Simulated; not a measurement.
# FGaH₂Zn: one molecule under many settings, part 2 of 2

Gaussian basis; the settings change from run to run.

## (7) CCSD/cc-pVDZ

Set apart from the defaults: multiplicity 3, a grid of angular degree 47, 4 DIIS vectors, high accuracy.

Input file in.yaml:

```yaml
crystal:
  periodic: [false, false, false]
  atoms:
    - {symbol: F, position_ang: [-2.184198, -0.203854, 0.067263]}
    - {symbol: Ga, position_ang: [-0.505705, -0.784339, 0.094299]}
    - {symbol: Zn, position_ang: [1.103598, 1.044828, -0.159009]}
    - {symbol: H, position_ang: [-0.480181, -2.350222, 0.277298]}
    - {symbol: H, position_ang: [2.116386, 2.219787, -0.321251]}
basis:
  gaussian: {orbitals: cc-pVDZ, final_grid: {core_spheres: 20, valence_spheres: 16, degree: 47}}
magnetization: {spin_polarized: true, initial_magnetization: 2}
hamiltonian: {xc: {name: HF}}
correlation: {method: ccsd, diis_vectors: 4}
accuracy: high
```

Command:

```sh
$ dft run in.yaml --threads 2 --pin off --events-out ev --progress --plain --max-ram 4352MiB
```

Output:

```text
Functional definition: HF
  name "HF"
  cite "Fock, Z. Phys. 61, 126 (1930) doi:10.1007/BF01340294"
  parent pbe
  exchange = exact_x
  correlation = 0
2002 factors; integrals over basis functions are off by at most 4.4e-9 eV
mean field evaluation 1: about -103443.1608 eV, gradient 2.2e1 eV
mean field evaluation 2: about -103443.2315 eV, gradient 2.3e1 eV
mean field evaluation 4: about -103446.2095 eV, gradient 3.1e0 eV
mean field evaluation 8: about -103446.4378 eV, gradient 5.4e-1 eV
mean field evaluation 16: about -103446.4519 eV, gradient 3.2e-6 eV
mean field evaluation 32: about -103446.3285 eV, gradient 4.9e-1 eV
mean field evaluation 64: about -103441.8729 eV, gradient 2.9e-2 eV
mean field evaluation 96: about -103445.2522 eV, gradient 9.3e-4 eV
mean field evaluation 128: about -103443.7372 eV, gradient 1.0e0 eV
mean field evaluation 160: about -103444.5441 eV, gradient 9.2e-1 eV
mean field -103446.45185244 eV, -3801.5869870537 hartree, gradient 9.0e-8 eV, S^2 2.010474; 5 other end points of the search recorded, 0 dependent functions left out
determinant -103446.45185244 eV, -3801.5869870537 hartree, with singles and doubles -103469.45809277 eV, -3802.4324507917 hartree
determinant -103445.25219689 eV, -3801.5429005253 hartree, with singles and doubles -103468.34771316 eV, -3802.3916450934 hartree
determinant -103443.73129203 eV, -3801.4870083028 hartree, with singles and doubles -103467.17276836 eV, -3802.3484666685 hartree
determinant -103443.34549656 eV, -3801.4728305806 hartree, with singles and doubles -103466.74370813 eV, -3802.3326989961 hartree
15 core orbitals not correlated, not the lowest: weight in the atoms' cores, before any rotation towards them, 1.000 or more for the frozen orbitals, at most 0.000 for the correlated occupied ones
reference -103446.45185244 eV, -3801.5869870537 hartree; 22, 20 occupied and 57, 59 virtual orbitals, 2002 factors
second order -24.46278404 eV of doubles, -0.00000000 eV of singles
cycle   1  -23.01909156 eV  change   -1.3e-2 eV  update   4.6e-3
cycle   2  -23.01513281 eV  change    4.0e-3 eV  update   3.4e-3
cycle   3  -23.01438798 eV  change    7.4e-4 eV  update   2.6e-3
cycle   4  -23.01805996 eV  change   -3.7e-3 eV  update   6.9e-4
cycle   5  -23.02037128 eV  change   -2.3e-3 eV  update   3.4e-4
cycle   6  -23.01958808 eV  change    7.8e-4 eV  update   1.0e-4
cycle   7  -23.01982848 eV  change   -2.4e-4 eV  update   6.2e-5
cycle   8  -23.01979687 eV  change    3.2e-5 eV  update   3.8e-5
cycle   9  -23.01967766 eV  change    1.2e-4 eV  update   1.9e-5
cycle  10  -23.01970589 eV  change   -2.8e-5 eV  update   1.2e-5
cycle  11  -23.01969938 eV  change    6.5e-6 eV  update   7.1e-6
cycle  12  -23.01969878 eV  change    5.9e-7 eV  update   4.6e-6
cycle  13  -23.01970998 eV  change   -1.1e-5 eV  update   2.9e-6
cycle  14  -23.01970739 eV  change    2.6e-6 eV  update   1.3e-6
cycle  15  -23.01970851 eV  change   -1.1e-6 eV  update   6.7e-7
cycle  16  -23.01970787 eV  change    6.5e-7 eV  update   4.3e-7
cycle  17  -23.01970762 eV  change    2.5e-7 eV  update   2.4e-7
cycle  18  -23.01970771 eV  change   -9.7e-8 eV  update   1.5e-7
cycle  19  -23.01970758 eV  change    1.3e-7 eV  update   1.0e-7
cycle  20  -23.01970753 eV  change    5.2e-8 eV  update   6.7e-8
cycle  21  -23.01970755 eV  change   -2.0e-8 eV  update   9.5e-8
cycle  22  -23.01970759 eV  change   -4.4e-8 eV  update   4.1e-8
cycle  23  -23.01970761 eV  change   -1.9e-8 eV  update   2.6e-8
cycle  24  -23.01970762 eV  change   -1.0e-8 eV  update   1.5e-8
cycle  25  -23.01970764 eV  change   -1.4e-8 eV  update   6.7e-9
cycle  26  -23.01970764 eV  change   2.3e-10 eV  update   3.3e-9
cycle  27  -23.01970764 eV  change   -2.2e-9 eV  update   1.9e-9
Total energy: -103469.47156008 eV, -3802.4329457061 hartree
```

Wall time 1.8 min (2 threads of Arm Neoverse V2, shared host); peak memory 1.2 GiB.

⟨S²⟩ 2.010, T1 0.021.

## (8) wB97M-V/def2-TZVPD

Options: atoms shaken by 0.08 Å.

Input file in.yaml:

```yaml
crystal:
  periodic: [false, false, false]
  atoms:
    - {symbol: F, position_ang: [-2.125192, -0.298163, 0.260481]}
    - {symbol: Ga, position_ang: [-0.485445, -0.761482, 0.120510]}
    - {symbol: Zn, position_ang: [1.147563, 0.908883, -0.151702]}
    - {symbol: H, position_ang: [-0.366728, -2.279681, 0.338806]}
    - {symbol: H, position_ang: [2.082176, 2.221056, -0.264182]}
basis:
  gaussian: {orbitals: def2-TZVPD}
hamiltonian: {xc: {name: wB97M-V}}
output: {forces: true}
```

Launched as before.

Output:

```text
Functional definition: wB97M-V
  name "wB97M-V"
  cite "Mardirossian & Head-Gordon, J. Chem. Phys. 144, 214110 (2016) doi:10.1063/1.4952647"
  cite "Becke, J. Chem. Phys. 107, 8554 (1997) doi:10.1063/1.475007"
  cite "Vydrov & Van Voorhis, J. Chem. Phys. 133, 244103 (2010) doi:10.1063/1.3521275"
  # Of w^i u^j: cxij and so on, Table III.
  parameter omega = 0.3/bohr
  parameter cx = 0.15
  parameter cx01 = 1.007
  parameter cx10 = 0.259
  parameter css00 = 0.443
  parameter css04 = -1.437
  parameter css10 = -4.535
  parameter css20 = -3.390
  parameter css43 = 4.278
  parameter cos00 = 1.000
  parameter cos10 = 1.358
  parameter cos20 = 2.924
  parameter cos21 = -8.812
  parameter cos60 = -1.390
  parameter cos61 = 9.142
  parameter b = 6.0
  parameter c = 0.01
  gx(w, u) = 1 - cx + cx01*u + cx10*w
  gss(w, u) = css00 + css04*u^4 + css10*w + css20*w^2 + css43*w^4*u^3
  gos(w, u) = cos00 + cos10*w + (cos20 + cos21*u)*w^2 + (cos60 + cos61*u)*w^6
  exchange = spin_sum(e_x_unif_sr(omega)*gx(b97_w, b97_u_x)) + cx*exact_x_sr(omega) + exact_x_lr(omega)
  correlation = spin_sum(e_c_pw_mod_same_spin*gss(b97_w, b97_u_same))
      + integral(e_c_pw_mod_opposite_spin*gos(b97_w_opposite, b97_u_opposite)) + vv10(b, c)
1228 factors; their error is unknown
300 factors; integrals over basis functions are off by at most 2.7e-4 eV
mean field evaluation 1: about -103539.2791 eV, gradient 5.0e1 eV
mean field evaluation 2: about -103536.7865 eV, gradient 7.6e1 eV
mean field evaluation 4: about -103542.8025 eV, gradient 2.8e0 eV
mean field evaluation 8: about -103542.8157 eV, gradient 6.8e-2 eV
mean field evaluation 16: about -103542.9583 eV, gradient 3.9e-5 eV
mean field -103542.95827183 eV, -3805.1335325520 hartree, gradient 3.9e-5 eV, S^2 0.000000; 0 other end points of the search recorded, 0 dependent functions left out
the calculation of the forces begins
reference -103542.95833447 eV, -3805.1335348538 hartree; 36, 36 occupied and 127, 127 virtual orbitals, 1228 factors
Total energy: -103542.95833447 eV, -3805.1335348538 hartree
Atom 0 at    -2.125192    -0.298163     0.260481 Å, force    -1.771949     0.619008     0.089105 eV/Å
Atom 1 at    -0.485445    -0.761482     0.120510 Å, force     1.437402    -0.721981     0.010486 eV/Å
Atom 2 at     1.147563     0.908883    -0.151702 Å, force     0.608164     1.310674    -0.135991 eV/Å
Atom 3 at    -0.366728    -2.279681     0.338806 Å, force     0.000336    -0.552442     0.013633 eV/Å
Atom 4 at     2.082176     2.221056    -0.264182 Å, force    -0.273953    -0.655258     0.022767 eV/Å
Dipole moment:     0.462637    -0.093372    -0.085515 e Å
```

Wall time 12 s (2 threads of Arm Neoverse V2, shared host); peak memory 0.58 GiB.

Largest force 1.879 eV/Å, dipole 2.30 D.

## (9) B2GP-PLYP/6-31G

Set apart from the defaults: high accuracy, the search for lower states set to off.

Input file in.yaml:

```yaml
crystal:
  periodic: [false, false, false]
  atoms:
    - {symbol: F, position_ang: [-2.184198, -0.203854, 0.067263]}
    - {symbol: Ga, position_ang: [-0.505705, -0.784339, 0.094299]}
    - {symbol: Zn, position_ang: [1.103598, 1.044828, -0.159009]}
    - {symbol: H, position_ang: [-0.480181, -2.350222, 0.277298]}
    - {symbol: H, position_ang: [2.116386, 2.219787, -0.321251]}
basis:
  gaussian: {orbitals: 6-31G}
hamiltonian: {xc: {name: B2GP-PLYP}}
accuracy: high
scf: {lower_state_search: off}
output: {forces: true}
```

The command is unchanged.

Output:

```text
Functional definition: B2GP-PLYP
  name "B2GP-PLYP"
  cite "Karton, Tarnopolsky, Lamère, Schatz & Martin, J. Phys. Chem. A 112, 12868 (2008) doi:10.1021/jp801805p"
  cite "Becke, Phys. Rev. A 38, 3098 (1988) doi:10.1103/PhysRevA.38.3098"
  cite "Lee, Yang & Parr, Phys. Rev. B 37, 785 (1988) doi:10.1103/PhysRevB.37.785"
  parameter a = 0.65
  parameter c = 0.36
  exchange = (1 - a)*b88_x + a*exact_x
  correlation = (1 - c)*lyp_c + c*(mp2_os + mp2_ss)
these checks for a lower state are left out or cut short: starts, cluster_reference, orbital_swaps, neighbouring_geometries, increment
1267 factors; integrals over basis functions are off by at most 7.9e-9 eV
mean field evaluation 1: about -103489.6558 eV, gradient 3.6e1 eV
mean field evaluation 2: about -103489.6911 eV, gradient 3.6e1 eV
mean field evaluation 4: about -103492.2321 eV, gradient 1.7e0 eV
mean field evaluation 8: about -103492.2472 eV, gradient 6.3e-2 eV
mean field evaluation 16: about -103492.2472 eV, gradient 4.2e-6 eV
mean field -103492.24722501 eV, -3803.2699359544 hartree, gradient 8.2e-8 eV, S^2 0.000000; 0 other end points of the search recorded, 0 dependent functions left out
15 core orbitals not correlated, not the lowest: weight in the atoms' cores, before any rotation towards them, 1.000 or more for the frozen orbitals, at most 0.000 for the correlated occupied ones
reference -103492.24724335 eV, -3803.2699366284 hartree; 21, 21 occupied and 35, 35 virtual orbitals, 1267 factors
second order -18.80758609 eV of doubles, -0.00000000 eV of singles
the calculation of the forces begins
Total energy: -103499.01797434 eV, -3803.5187564030 hartree
Atom 0 at    -2.184198    -0.203854     0.067263 Å, force    -0.352379     0.041388     0.003611 eV/Å
Atom 1 at    -0.505705    -0.784339     0.094299 Å, force     0.268087     0.161005    -0.024919 eV/Å
Atom 2 at     1.103598     1.044828    -0.159009 Å, force     0.067243    -0.115851     0.011721 eV/Å
Atom 3 at    -0.480181    -2.350222     0.277298 Å, force     0.061957    -0.065221     0.005948 eV/Å
Atom 4 at     2.116386     2.219787    -0.321251 Å, force    -0.044908    -0.021321     0.003638 eV/Å
Dipole moment:     0.572964    -0.060900    -0.006893 e Å
Checks for a lower state left out: starts, cluster_reference, orbital_swaps, neighbouring_geometries, increment
```

Run time: 11 s. Hardware: 2 threads of Arm Neoverse V2, shared host.

Largest force 0.355 eV/Å, dipole 2.77 D.

## (10) PBEsol/x2c-TZVPPall

Set apart from the defaults: a point charge of 0.50 e beside it.

in.yaml, as its differences from that of step 9:

```diff
@@ -9,6 +9,3 @@
 basis:
-  gaussian: {orbitals: 6-31G}
-hamiltonian: {xc: {name: B2GP-PLYP}}
-accuracy: high
-scf: {lower_state_search: off}
-output: {forces: true}
+  gaussian: {orbitals: x2c-TZVPPall, point_charges: [{charge: 0.50, position_ang: [5.145, -0.602, 0.094]}]}
+hamiltonian: {xc: {name: PBEsol}}
```

Same command.

Output:

```text
Functional definition: PBEsol
  name "PBEsol"
  cite "Perdew et al., Phys. Rev. Lett. 100, 136406 (2008) doi:10.1103/PhysRevLett.100.136406"
  cite "Perdew, Burke & Ernzerhof, Phys. Rev. Lett. 77, 3865 (1996) doi:10.1103/PhysRevLett.77.3865"
  parent pbesol
  exchange = pbesol_x
  correlation = pbesol_c
1125 factors; their error is unknown
mean field evaluation 1: about -104406.9784 eV, gradient 8.0e1 eV
mean field evaluation 2: about -104217.9175 eV, gradient 2.9e2 eV
mean field evaluation 4: about -104413.4708 eV, gradient 1.3e1 eV
mean field evaluation 8: about -104413.6657 eV, gradient 2.8e-1 eV
mean field evaluation 16: about -104413.6469 eV, gradient 5.7e-5 eV
mean field -104413.64688944 eV, -3837.1307490750 hartree, gradient 5.7e-5 eV, S^2 0.000000; 0 other end points of the search recorded, 0 dependent functions left out
reference -104413.64693023 eV, -3837.1307505742 hartree; 36, 36 occupied and 135, 135 virtual orbitals, 1125 factors
Total energy: -104413.64693023 eV, -3837.1307505742 hartree
Relativity: scalar
```

Wall time 1.6 s (2 threads of Arm Neoverse V2, shared host).

## (11) All runs side by side

```tsv
level	charge	multiplicity	geometry	functions	energy (eV)	time
PBE/6-31G*	0	1	relaxed	90	-103513.189	3.3 s
B2PLYP/ANO-RCC-VTZP	0	1	relaxed, point charge	160	-104504.684	25 s
wB97/def2-SVP	0	1	relaxed	87	-103539.674	3.3 s
r2SCAN0/cc-pVDZ	0	3	shaken	94	-103541.225	12 s
MP2/aug-cc-pVDZ	0	1	relaxed	136	-103470.158	7 s
CCSD/cc-pVDZ	0	3	relaxed	94	-103469.472	1.8 min
wB97M-V/def2-TZVPD	0	1	shaken	163	-103542.958	12 s
B2GP-PLYP/6-31G	0	1	relaxed	71	-103499.018	11 s
PBEsol/x2c-TZVPPall	0	1	relaxed, point charge	171	-104413.647	1.6 s
```

## (12) Results

What follows sums up all 2 parts.

| quantity | value |
| --- | --- |
| runs | 9 |
| quickest | PBEsol/x2c-TZVPPall, 1.6 s |
| slowest | CCSD/cc-pVDZ, 1.8 min |
| spread of total energies, same state and geometry | 69.5 eV |
| dipole, same state and geometry | 2.44 to 2.77 D |

In words: CCSD/cc-pVDZ took 65 times as long as PBEsol/x2c-TZVPPall. The jobs differ in tasks and options as well as level. At the PBE0-D4/def2-TZVP geometry and in the same state, runs without warnings or point charges leave forces up to 0.67 eV/Å (MP2/aug-cc-pVDZ), against 1.9 eV/Å where the atoms were moved. At that geometry and state the dipole changes by 13 % between the lowest and highest value.
